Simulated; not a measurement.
# HgF: single points about a listed cell

A set of self-consistent runs on HgF under random distortions, distortions that keep the symmetry, to map its energy surface near the listed cell.

Program: an electronic-structure code. Level of theory: DFT PBE, scalar-relativistic, plane waves, PAW. These are calculated values, not measurements.

1 further run of the same task is left out (set aside as unsound or not needed).

## 1. The starting structure

The structure is tetragonal, space group I4/mmm (No. 139). The conventional cell has a = 3.660 Å, b = 3.660 Å, c = 10.900 Å, α = 90.00°, β = 90.00°, γ = 90.00°. Around Hg (site symmetry 4mm) lie 1 F at 2.31 Å and 1 Hg at 2.42 Å. F (site symmetry 4mm) is surrounded by 1 Hg at 2.31 Å.

Coordinates:

```cif
data_structure
_symmetry_space_group_name_H-M 'P 1'
_symmetry_Int_Tables_number 1
_cell_length_a 6.0333
_cell_length_b 6.0333
_cell_length_c 6.0333
_cell_angle_alpha 144.686
_cell_angle_beta 144.686
_cell_angle_gamma 50.803
_cell_volume 73.01
loop_
_atom_site_label
_atom_site_type_symbol
_atom_site_fract_x
_atom_site_fract_y
_atom_site_fract_z
_atom_site_occupancy
Hg1 Hg 0.11100 0.11100 0.00000 1
Hg2 Hg 0.88900 0.88900 0.00000 1
F1 F 0.32300 0.32300 0.00000 1
F2 F 0.67700 0.67700 0.00000 1
```

The structure comes from the Crystallography Open Database.

## 2. Random moves and strain, cell strained

The change: strain xx, yy, zz, yz, xz, xy = -2.2, -1.3, -0.2, +0.1, -0.2, -0.1 %; atoms moved by 0.25 Å root mean square, at most 0.32 Å.

Contents of input.yaml:

```yaml
crystal:
  lattice:
    - [-1.8027537, 1.8122763, 5.4413128]
    - [1.7834607, -1.8047553, 5.4323092]
    - [1.7973735, 1.7993751, -5.4387874]
  atoms:
    - { symbol: Hg, position: [0.0712092946, 0.1138486389, -0.0633934426] }
    - { symbol: Hg, position: [0.9292390635, 0.9742964406, 0.1094125683] }
    - { symbol: F, position: [0.3273063468, 0.2768254725, -0.0407103825] }
    - { symbol: F, position: [0.672245295, 0.635029448, -0.0053087432] }
basis:
  ecutwfc: 420
kpoints:
  mp_grid: { grid: [10, 10, 10] }
hamiltonian:
  xc: pbe
scf:
  occupations: { method: gaussian, width: 0.02 }
output:
  forces: true
  stress: true
  eigenvalues: true
  populations: true
```

Started as:

```bash
$ dft run input.yaml --threads 1 --pin off --max-ram 1331MiB --backend cpu --events-out ev --progress --plain --runs-dir out
```

The log of the run (excerpt; [...] marks lines left out):

```text
Warning: RAYON_NUM_THREADS=1 ignored (pool sized by the plan → 1); use --threads N
[...]
Pseudopotentials: kind: paw
Pseudopotential: Hg, paw, valence charge 20, recommended cutoff 420 eV (normal), Hg.paw
Pseudopotential: F, paw, valence charge 7, recommended cutoff 420 eV (normal), F.paw
Functional definition: PBE
[...]
Crystal: 4 atoms, lattice volume = 70.312 Å³
Basis set: ecut = 420 eV, 1365 PW (Γ), FFT grids on a1+a3, a2+a3, −a2, exchange–correlation on 50×48×90 points (8 copies of the dense FFT grid, shifted against one another)
Bands: 33, of which v1, the nominal top of the filled ones, is band 27 counted from 1 (26 counted from 0)
Symmetry: 1 space group operations
Space group: P1 (ITA 1), of the structure as read, at distance tolerance 4.1e-5 Å
k-points: 504 of 1000 (time reversal used)
[...]
SCF iter   1: F=—  HF=-29242.262943 eV  |F-HF|=—  |Δ(HF+E_count)|=         —  Δρ=3.17e-3  dr2=4.24e-3  ethr=1.77e-3  ⟨swp⟩=5.9  Hψ=65101  notcnv=0
[...]
SCF iter   8: F=-29242.265926 eV  HF=-29242.265926 eV  |F-HF|=2.04e-8  |Δ(HF+E_count)|=   2.37e-7  Δρ=4.90e-6  dr2=2.20e-8  ethr=1.85e-10  ⟨swp⟩=8.0  Hψ=68568  notcnv=0
[...]
SCF converged after 8 iterations
Free energy (F): -29242.265926 eV
[...]
E sigma→0 (E₀):  -29242.265926 eV
Fermi energy:    9.337194 eV
[...]
--- Forces (eV/Å), atoms counted from 1 ---
  atom   1  Hg    -0.26945597     0.30182378    -0.13053617
  atom   2  Hg    -0.41255319    -0.05534455    -0.62599459
  atom   3  F      0.42733102     0.10999212    -0.20204820
  atom   4  F      0.25465657    -0.35647005     0.95856798
[...]
--- Stress (GPa, compression-positive) ---
        7.607664       0.232216      -2.513051
        0.232216       8.179004      -2.096899
       -2.513051      -2.096899       8.842587
  P = ⅓ Tr σ = 8.2098 GPa (82.098 kbar)
--- Band table (eV; the first three rows and the last of 504) ---
[...]
--- Löwdin populations: 4 sites ---
  site symbol       q [e]
     0     Hg     19.0242
     1     Hg     19.2678
     2      F      7.6903
     3      F      7.7137
  spilling = 0.005631 (of n_electrons = 54.000000)
```

Run time: 3.3 min. Hardware: 1 thread of an x86-64 CPU, shared host; peak memory 0.97 GiB.

Site by site:

```csv
atom,Löwdin electrons
Hg1,19.02
Hg2,19.27
F3,7.69
F4,7.71
```

The Löwdin counts miss 0.30 of the 54 electrons, which the atomic orbitals do not span, so they are no charges.

## 3. A distortion that keeps the symmetry

Against the listed cell: strain xx, yy, zz, yz, xz, xy = -2.0, -2.0, -3.5, +0.0, +0.0, +0.0 %; atoms moved by 0.10 Å root mean square, at most 0.11 Å.

Contents of input.yaml:

```yaml
crystal:
  lattice:
    - [-1.793034, 1.793034, 5.25816]
    - [1.793034, -1.793034, 5.25816]
    - [1.793034, 1.793034, -5.25816]
  atoms:
    - { symbol: Hg, position: [0.1011253148, 0.1011253148, 0.0] }
    - { symbol: Hg, position: [0.8988746852, 0.8988746852, 0.0] }
    - { symbol: F, position: [0.3314158536, 0.3314158536, 0.0] }
    - { symbol: F, position: [0.6685841464, 0.6685841464, 0.0] }
basis:
  ecutwfc: 420
kpoints:
  mp_grid: { grid: [10, 10, 10] }
hamiltonian:
  xc: pbe
scf:
  occupations: { method: gaussian, width: 0.02 }
output:
  forces: true
  stress: true
  eigenvalues: true
```

Started as:

```bash
$ dft run input.yaml --threads 1 --pin off --max-ram 1331MiB --backend cpu --events-out ev --progress --plain --runs-dir out
```

The log of the run (excerpt; [...] marks lines left out):

```text
Warning: RAYON_NUM_THREADS=1 ignored (pool sized by the plan → 1); use --threads N
[...]
Pseudopotentials: kind: paw
Pseudopotential: Hg, paw, valence charge 20, recommended cutoff 420 eV (normal), Hg.paw
Pseudopotential: F, paw, valence charge 7, recommended cutoff 420 eV (normal), F.paw
Functional definition: PBE
[...]
Crystal: 4 atoms, lattice volume = 67.619 Å³
Basis set: ecut = 420 eV, 1313 PW (Γ), FFT grids on a1+a3, a2+a3, a3, exchange–correlation on 48×48×80 points (8 copies of the dense FFT grid, shifted against one another)
Bands: 33, of which v1, the nominal top of the filled ones, is band 27 counted from 1 (26 counted from 0)
Symmetry: 16 space group operations
Space group: I4/mmm (ITA 139), of the structure as read, at distance tolerance 4.1e-5 Å
k-points: 102 of 1000
[...]
SCF iter   1: F=—  HF=-29240.436819 eV  |F-HF|=—  |Δ(HF+E_count)|=         —  Δρ=3.72e-3  dr2=8.80e-3  ethr=1.77e-3  ⟨swp⟩=6.3  Hψ=14280  notcnv=0
[...]
SCF iter   7: F=-29240.436219 eV  HF=-29240.436219 eV  |F-HF|=2.97e-9  |Δ(HF+E_count)|=   7.20e-7  Δρ=8.45e-6  dr2=6.11e-8  ethr=1.85e-10  ⟨swp⟩=5.0  Hψ=14537  notcnv=0
[...]
SCF converged after 7 iterations
Free energy (F): -29240.436219 eV
[...]
E sigma→0 (E₀):  -29240.436219 eV
Fermi energy:    9.960399 eV
[...]
--- Forces (eV/Å), atoms counted from 1 ---
  atom   1  Hg     0.00000000    -0.00000000    13.59781770
  atom   2  Hg     0.00000000    -0.00000000   -13.59781770
  atom   3  F      0.00000000     0.00000000    -0.97576634
  atom   4  F      0.00000000     0.00000000     0.97576634
[...]
--- Stress (GPa, compression-positive) ---
        4.284198      -0.000000       0.000000
       -0.000000       4.284198       0.000000
        0.000000      -0.000000      61.162296
  P = ⅓ Tr σ = 23.2436 GPa (232.436 kbar)
--- Band table (eV; the first three rows and the last of 102) ---
[...]
```

Wall time 18 s (1 thread of an x86-64 CPU, shared host); peak memory 0.45 GiB.

## 4. Changed: pseudopotentials.kind nc

Edit input.yaml of step 3 so:

```diff
@@ -16,2 +16,3 @@
   xc: pbe
+  pseudopotentials: { kind: nc }
 scf:
@@ -20,3 +21,3 @@
   forces: true
+  eigenvalues: true
   stress: true
-  eigenvalues: true
```

Started as:

```bash
$ dft run input.yaml --threads 1 --pin off --max-ram 1331MiB --backend cpu --events-out ev --progress --plain --runs-dir out
```

The log of the run:

```text
Warning: basis.ecutwfc = 420 eV is below the records' recommended 1320 eV, and the density's cutoff is lower with it unless basis.ecutrho_ratio is high enough to keep the records' density cutoff: compare with a run at a higher cutoff
Warning: RAYON_NUM_THREADS=1 ignored (pool sized by the plan → 1); use --threads N
basis.fft_grid_basis auto: the FFT boxes are laid along the combinations [[1, 0, 1], [0, 1, 1], [0, 0, 1]] of the cell's own vectors, 3.586, 3.586 and 5.838 Å long. The dense box has 24×24×40 points. Along the cell's own vectors, as sized, it would have 40×40×40, 2.78 times as many. Of the 16 symmetry operations that the crystal satisfies within crystal.symmetry.tolerance (time reversal apart; of a slab, those that keep its plane) the dense box along the cell's own vectors carries 16, and the one as laid loses 12 of those. basis.fft_grid_basis: typed keeps the cell's own vectors: state it where this run's energies or levels are differenced outside the engine with another run's, or held beside a run that keeps those vectors.
Engine: dft, x86_64-unknown-linux-gnu
Pseudopotentials: kind: nc
Pseudopotential: Hg, nc, valence charge 20, recommended cutoff 897.975746 eV (normal), Hg.nc.paw
Pseudopotential: F, nc, valence charge 7, recommended cutoff 1320 eV (normal), F.nc.paw
Functional definition: PBE
  parameter kappa = 0.804
  parameter beta = 0.06672455060314922
  exchange = pbe_x(kappa = kappa, mu = beta*pi^2/3)
  correlation = pbe_c(beta = beta)
Crystal: 4 atoms, lattice volume = 67.619 Å³
Basis set: ecut = 420 eV, 1313 PW (Γ), FFT grids on a1+a3, a2+a3, a3, exchange–correlation on 48×48×80 points (8 copies of the dense FFT grid, shifted against one another)
Bands: 33, of which v1, the nominal top of the filled ones, is band 27 counted from 1 (26 counted from 0)
Symmetry: 16 space group operations
Space group: I4/mmm (ITA 139), of the structure as read, at distance tolerance 4.1e-5 Å
k-points: 102 of 1000
Non-local potential: Hg, projectors of the file, l = 0: 2, l = 1: 2, l = 2: 2, l = 3: 1
Non-local potential: F, projectors of the file, l = 0: 2, l = 1: 2, l = 2: 1
Initial density: superposition of atomic densities (chi_scale 0.1, normalization cell, long waves kept (reshape's long-wave potential 0.62 eV rms))
Initial wavefunctions: pseudopotential atomic-orbital guess
Functional: x = pbe(κ = 0.804, μ = 0.2195149727645171), c = pbe(β = 0.06672455060314922)
SCF iter   1: F=—  HF=-10393.507147 eV  |F-HF|=—  |Δ(HF+E_count)|=         —  Δρ=5.65e-1  dr2=2.05e2  ethr=3.10e-3  ⟨swp⟩=6.7  Hψ=16230  notcnv=0
preconditioner: auto → LDOS  [insulator: Δε(μ)=0.022 eV  Ē_g=14.965 eV  σ=0.020 eV  W_gap=0.57  n_scr=24 (ndim 8)  ℏωp=27.8 eV  f_vac=0.056  D(μ)=3.24/eV (n_scr^D=32)  ε∞_Penn≈4.5  β→1.0]
SCF iter   2: F=—  HF=-10353.990921 eV  |F-HF|=—  |Δ(HF+E_count)|=    3.95e1  Δρ=1.05e-1  dr2=1.72e0  ethr=3.10e-3  ⟨swp⟩=4.1  Hψ=10701  notcnv=0  defer=138
preconditioner: auto → Resta (q_TF=auto, 2.628 Å⁻¹)  ε∞=4.5  [insulator: Δε(μ)=1.188 eV  Ē_g=14.835 eV  σ=0.020 eV  W_gap=1.00  n_scr=24 (ndim 8)  ℏωp=27.8 eV  f_vac=0.122  D(μ)=0.00/eV (n_scr^D=0)  ε∞_Penn≈4.5  vacuum switching on, ρ_ref=1.6e-2 e/Å³  β→0.5]
SCF iter   3: F=—  HF=-10354.818388 eV  |F-HF|=—  |Δ(HF+E_count)|=   8.27e-1  Δρ=3.18e-2  dr2=1.41e-1  ethr=3.10e-3  ⟨swp⟩=2.0  Hψ=6224  notcnv=0  defer=102
automatic band count: iteration 3 solves 32 bands in place of 33: the levels show a gap, and the empty bands left out lie too high to hold charge; the band table lists the bands solved (type scf.n_extra_bands for more)
SCF iter   4: F=—  HF=-10355.082768 eV  |F-HF|=—  |Δ(HF+E_count)|=   2.64e-1  Δρ=5.25e-3  dr2=1.14e-2  ethr=2.61e-4  ⟨swp⟩=2.0  Hψ=6781  notcnv=0
automatic band count: iteration 4 solves 31 bands in place of 32: the levels show a gap, and the empty bands left out lie too high to hold charge; the band table lists the bands solved (type scf.n_extra_bands for more)
SCF iter   5: F=—  HF=-10355.097845 eV  |F-HF|=—  |Δ(HF+E_count)|=   1.51e-2  Δρ=1.29e-3  dr2=1.09e-3  ethr=2.11e-5  ⟨swp⟩=2.2  Hψ=5325  notcnv=0
SCF iter   6: F=—  HF=-10355.099156 eV  |F-HF|=—  |Δ(HF+E_count)|=   1.31e-3  Δρ=2.11e-4  dr2=2.67e-5  ethr=2.01e-6  ⟨swp⟩=2.0  Hψ=5946  notcnv=0
SCF iter   7: F=—  HF=-10355.095714 eV  |F-HF|=—  |Δ(HF+E_count)|=   3.44e-3  Δρ=6.44e-5  dr2=2.72e-6  ethr=4.95e-8  ⟨swp⟩=2.0  Hψ=5914  notcnv=0
SCF iter   8: F=—  HF=-10355.095715 eV  |F-HF|=—  |Δ(HF+E_count)|=   1.18e-6  Δρ=1.68e-5  dr2=1.28e-7  ethr=5.03e-9  ⟨swp⟩=2.1  Hψ=4956  notcnv=0
SCF iter   9: F=-10355.095715 eV  HF=-10355.095715 eV  |F-HF|=1.70e-9  |Δ(HF+E_count)|=   4.26e-8  Δρ=3.17e-6  dr2=1.10e-8  ethr=1.85e-10  ⟨swp⟩=5.4  Hψ=13952  notcnv=0
SCF 1 converged in 9 iterations: F = -10355.095715 eV  dr2 = 1.10e-8
SCF converged after 9 iterations
Free energy (F): -10355.095715 eV
Harris-Foulkes:  -10355.095715 eV  (|F-HF|=1.70e-9)
Internal energy: -10355.095715 eV  (E = F + TS)
E sigma→0 (E₀):  -10355.095715 eV
Fermi energy:    10.444667 eV
--- Per-component energies (eV) ---
  E_band       = -928.012567
  E_kinetic    = 3341.958789
  E_local      = -8466.410746  (includes V_loc(G=0)·N_el)
  E_nonlocal   = 282.989277
  E_hartree    = 2668.907336
  E_xc         = -1799.895705
  E_vxc        = -1424.363816  (∫ρ·V_xc dr)
  E_ewald      = -6382.644666
  E_smearing   = -0.000000  (= −TS)
  E_closure    = 0.000000  (closes the sum)
  Σ components = -10355.095715   (vs F -10355.095715, Δ=0.00e0)
--- Forces (eV/Å), atoms counted from 1 ---
  atom   1  Hg     0.00000000    -0.00000000    14.16165685
  atom   2  Hg     0.00000000    -0.00000000   -14.16165685
  atom   3  F      0.00000000    -0.00000000    -0.90960423
  atom   4  F     -0.00000000    -0.00000000     0.90960423
  max |Σ_I F_I| component: 5.11e-15 eV/Å
--- Stress (GPa, compression-positive) ---
       10.826800       0.000000      -0.000000
        0.000000      10.826800       0.000000
        0.000000       0.000000      67.080408
  P = ⅓ Tr σ = 29.5780 GPa (295.780 kbar)
--- Band table (eV; the first three rows and the last of 102) ---
  k-point 0: bands = ["-104.4464", "-104.3353", "-53.6621", "-52.8224", "-52.8224", "-52.7124", "-52.7124", "-52.6443", "-17.0884", "-16.9301", "1.2647", "3.1019", "3.1019", "4.2419", "4.7900", "4.9158", "5.1457", "5.3980", "5.4542", "5.4542", "6.0906", "6.8039", "7.0086", "7.8173", "7.8173", "7.8395", "7.8395", "13.5547", "15.5534", "19.6450", "19.6450"]
  k-point 1: bands = ["-104.4465", "-104.3368", "-53.6644", "-52.8236", "-52.8212", "-52.7135", "-52.7088", "-52.6436", "-17.0791", "-16.9318", "1.2683", "3.0263", "3.0696", "4.2719", "4.6571", "4.8642", "5.0816", "5.2518", "5.4610", "5.7093", "6.1480", "6.6958", "6.7160", "7.7966", "7.8538", "8.1859", "8.4666", "13.7464", "15.5962", "18.6904", "18.8176"]
  k-point 2: bands = ["-104.4494", "-104.3420", "-53.6649", "-52.8250", "-52.8247", "-52.7139", "-52.7122", "-52.6391", "-17.0490", "-16.9440", "1.2994", "2.8940", "3.0084", "4.2957", "4.3932", "4.7538", "4.8739", "5.4940", "5.5197", "5.8867", "6.1817", "6.5684", "6.7346", "7.7264", "7.8189", "8.6575", "9.2583", "14.3234", "15.6452", "17.2241", "17.8273"]
  k-point 101: bands = ["-104.4268", "-104.3577", "-53.6726", "-52.8155", "-52.8155", "-52.7137", "-52.7137", "-52.6348", "-17.0780", "-16.9438", "1.4799", "2.8688", "2.8688", "4.1901", "4.6565", "4.8222", "4.8830", "4.9910", "5.3767", "6.2048", "6.2048", "7.0030", "7.0030", "7.4691", "8.1564", "8.1564", "8.8411", "11.1218", "17.5040", "19.9207", "19.9207"]
```

Run time: 21 s. Hardware: 1 thread of an x86-64 CPU, shared host; peak memory 0.37 GiB.

```csv
run,ending,energy change,pressure (GPa),gap (eV),force (eV/Å),cycles,time
step 3,converged,-,23.2,1.72,13.60,7,18 s
variant,converged,not comparable,29.6,1.35,14.16,9,21 s
```

A change of potentials puts the total energy on another scale; the pressure goes from 23.2 to 29.6 GPa, the gap on the mesh goes from 1.72 to 1.35 eV and the largest force goes from 13.60 to 14.16 eV/Å. The cutoff is far under what these potentials recommend, so these values carry a basis error that can be large.

## 5. Summary of results

| step | case | energy (meV/atom) | pressure (GPa) | largest force (eV/Å) | gap on the mesh (eV) |
| --- | --- | --- | --- | --- | --- |
| 2 | random moves and strain, cell strained | +0.0 | 8.2 | 1.05 | 0.45 |
| 3 | a distortion that keeps the symmetry | +457.4 | 23.2 | 13.60 | 1.72 |

Energies are counted from step 2, with the smearing taken to zero. 

What this shows: Among the distorted cells of the listed formula and level the largest force, 13.60 eV/Å, comes in step 3, shared by 2 atoms. Among the distorted cells of the listed formula and level the gap runs from 0.45 eV to 1.72 eV. Spin-orbit coupling is left out, which matters for the bands of Hg.

The gaps are Kohn-Sham values of a semilocal functional, not quasiparticle or optical gaps. Such gaps usually fall short of the measured ones; spin-orbit coupling, left out here, narrows gaps with Hg, so the two errors partly cancel.
